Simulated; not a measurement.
# Ionisation of W: one atom, several choices of relativity

How much does the choice of relativity matter for taking an electron from W? Both W ([Xe] 4f14 5d4 6s2) and W⁺ ([Xe] 4f14 5d4 6s1) are run for each choice.

Program: a radial shooting solver on a logarithmic mesh, Libxc functionals. Level of theory: Kohn-Sham, PBEsol, spin-unpolarised, spherical densities. These are calculated values, not measurements, unless marked.

## (1) What is computed

```
element       : tungsten (Z = 74)
charge        : 0
electrons     : 74
configuration : [Xe] 4f14 5d4 6s2
ion           : W⁺, [Xe] 4f14 5d4 6s1
choices       : non-relativistic; scalar-relativistic; Dirac, 2j+1 shares; Dirac, low j first; scalar-relativistic, finite nucleus; Dirac, 2j+1 shares, finite nucleus; Dirac, c × 3; Dirac, c × 2; Dirac, c × 10
```

## (2) non-relativistic: W

Settings of this run:

```text
Z 74
configuration [Xe] 4f14 5d4 6s2
relativity non-relativistic
functional pbe_sol,pbe_sol
spin unpolarised
nucleus point
```

## (3) non-relativistic: W⁺

Settings of this run:

```text
Z 74
configuration [Xe] 4f14 5d4 6s1
relativity non-relativistic
functional pbe_sol,pbe_sol
spin unpolarised
nucleus point
```

## (4) scalar-relativistic: W

Settings of this run:

```text
Z 74
configuration [Xe] 4f14 5d4 6s2
relativity scalar-relativistic
functional pbe_sol,pbe_sol
spin unpolarised
nucleus point
c 137.035999084
```

## (5) scalar-relativistic: W⁺

Settings of this run:

```text
Z 74
configuration [Xe] 4f14 5d4 6s1
relativity scalar-relativistic
functional pbe_sol,pbe_sol
spin unpolarised
nucleus point
c 137.035999084
```

## (6) Dirac, 2j+1 shares: W

Settings of this run:

```text
Z 74
configuration [Xe] 4f14 5d4 6s2
relativity Dirac
functional pbe_sol,pbe_sol
spin unpolarised
j_filling average
nucleus point
c 137.035999084
```

## (7) Dirac, 2j+1 shares: W⁺

Settings, as their differences from step 6:

```diff
@@ -1,3 +1,3 @@
 Z 74
-configuration [Xe] 4f14 5d4 6s2
+configuration [Xe] 4f14 5d4 6s1
 relativity Dirac
```

## (8) Dirac, low j first: W

Settings of this run:

```text
Z 74
configuration [Xe] 4f14 5d4 6s2
relativity Dirac
functional pbe_sol,pbe_sol
spin unpolarised
j_filling energy
nucleus point
c 137.035999084
```

## (9) Dirac, low j first: W⁺

Settings, as their differences from step 8:

```diff
@@ -1,3 +1,3 @@
 Z 74
-configuration [Xe] 4f14 5d4 6s2
+configuration [Xe] 4f14 5d4 6s1
 relativity Dirac
```

## (10) scalar-relativistic, finite nucleus: W

Settings of this run:

```text
Z 74
configuration [Xe] 4f14 5d4 6s2
relativity scalar-relativistic
functional pbe_sol,pbe_sol
spin unpolarised
nucleus finite rms 5.3658 fm
c 137.035999084
```

## (11) scalar-relativistic, finite nucleus: W⁺

Settings, as their differences from step 10:

```diff
@@ -1,3 +1,3 @@
 Z 74
-configuration [Xe] 4f14 5d4 6s2
+configuration [Xe] 4f14 5d4 6s1
 relativity scalar-relativistic
```

## (12) Dirac, 2j+1 shares, finite nucleus: W

Settings of this run:

```text
Z 74
configuration [Xe] 4f14 5d4 6s2
relativity Dirac
functional pbe_sol,pbe_sol
spin unpolarised
j_filling average
nucleus finite rms 5.3658 fm
c 137.035999084
```

## (13) Dirac, 2j+1 shares, finite nucleus: W⁺

Settings, as their differences from step 12:

```diff
@@ -1,3 +1,3 @@
 Z 74
-configuration [Xe] 4f14 5d4 6s2
+configuration [Xe] 4f14 5d4 6s1
 relativity Dirac
```

## (14) Dirac, c × 3: W

Settings of this run:

```text
Z 74
configuration [Xe] 4f14 5d4 6s2
relativity Dirac
functional pbe_sol,pbe_sol
spin unpolarised
j_filling average
nucleus point
c 411.108
```

## (15) Dirac, c × 3: W⁺

Settings, as their differences from step 14:

```diff
@@ -1,3 +1,3 @@
 Z 74
-configuration [Xe] 4f14 5d4 6s2
+configuration [Xe] 4f14 5d4 6s1
 relativity Dirac
```

## (16) Dirac, c × 2: W

Settings of this run:

```text
Z 74
configuration [Xe] 4f14 5d4 6s2
relativity Dirac
functional pbe_sol,pbe_sol
spin unpolarised
j_filling average
nucleus point
c 274.072
```

## (17) Dirac, c × 2: W⁺

Settings, as their differences from step 16:

```diff
@@ -1,3 +1,3 @@
 Z 74
-configuration [Xe] 4f14 5d4 6s2
+configuration [Xe] 4f14 5d4 6s1
 relativity Dirac
```

## (18) Dirac, c × 10: W

Settings of this run:

```text
Z 74
configuration [Xe] 4f14 5d4 6s2
relativity Dirac
functional pbe_sol,pbe_sol
spin unpolarised
j_filling average
nucleus point
c 1370.35999
```

## (19) Dirac, c × 10: W⁺

Settings, as their differences from step 18:

```diff
@@ -1,3 +1,3 @@
 Z 74
-configuration [Xe] 4f14 5d4 6s2
+configuration [Xe] 4f14 5d4 6s1
 relativity Dirac
```

**Question.** What will these runs give? Wanted: for each run, relativity; E(W); Δ-SCF; −ε(HOMO); <r> HOMO; error.

The runs gave:

| relativity | E(W) (hartree) | Δ-SCF (eV) | −ε(HOMO) (eV) | <r> HOMO (bohr) | error (eV) |
| --- | --- | --- | --- | --- | --- |
| non-relativistic | -15287.1232 | 7.694 | 4.785 | 3.506 | -0.17 |
| scalar-relativistic | -16137.7671 | 8.925 | 4.512 | 2.072 | +1.06 |
| Dirac, 2j+1 shares | -16161.1095 | 8.930 | 4.232 | 2.115 | +1.07 |
| Dirac, low j first | -16161.1732 | 8.806 | 4.679 | 2.040 | +0.94 |
| scalar-relativistic, finite nucleus | -16135.2443 | 8.922 | 4.514 | 2.071 | +1.06 |
| Dirac, 2j+1 shares, finite nucleus | -16158.5633 | 8.927 | 4.234 | 2.114 | +1.06 |
| Dirac, c × 3 | -15371.7147 | 7.802 | 4.866 | 3.471 | -0.06 |
| Dirac, c × 2 | -15481.2103 | 7.946 | 4.974 | 3.426 | +0.08 |
| Dirac, c × 10 | -15294.6318 | 7.704 | 4.792 | 3.503 | -0.16 |

What this shows: The NIST Atomic Spectra Database lists 7.864 eV (measured). The smallest miss is that of non-relativistic (-0.17 eV), the largest that of Dirac, 2j+1 shares (+1.07 eV). A non-relativistic run comes nearest only by cancelling errors. Runs with a scaled speed of light are not ranked. The ionisation energies span 1.24 eV, the total energies of W 23784 eV (scaled speeds of light included): most of the change in the total cancels in the difference. From the non-relativistic level to Dirac, 2j+1 shares, finite nucleus the 1s level goes from -63730 to -69346 eV and the ionisation energy moves by +1.23 eV. Levels marked c × scale the speed of light and are no model of nature. Spin polarisation and multiplet splitting of open shells are left out at every level. The highest level changes shell from one choice to another, so −ε(HOMO) and Δ-SCF need not concern the same electron.

**Sources of the measured values.**

From NIST Atomic Spectra Database: ionisation energy of W 7.86403 eV.

Run times: 18 timed runs behind this took 0.13 to 0.2 s of wall time each (median 0.19 s), on one thread (processor not recorded).
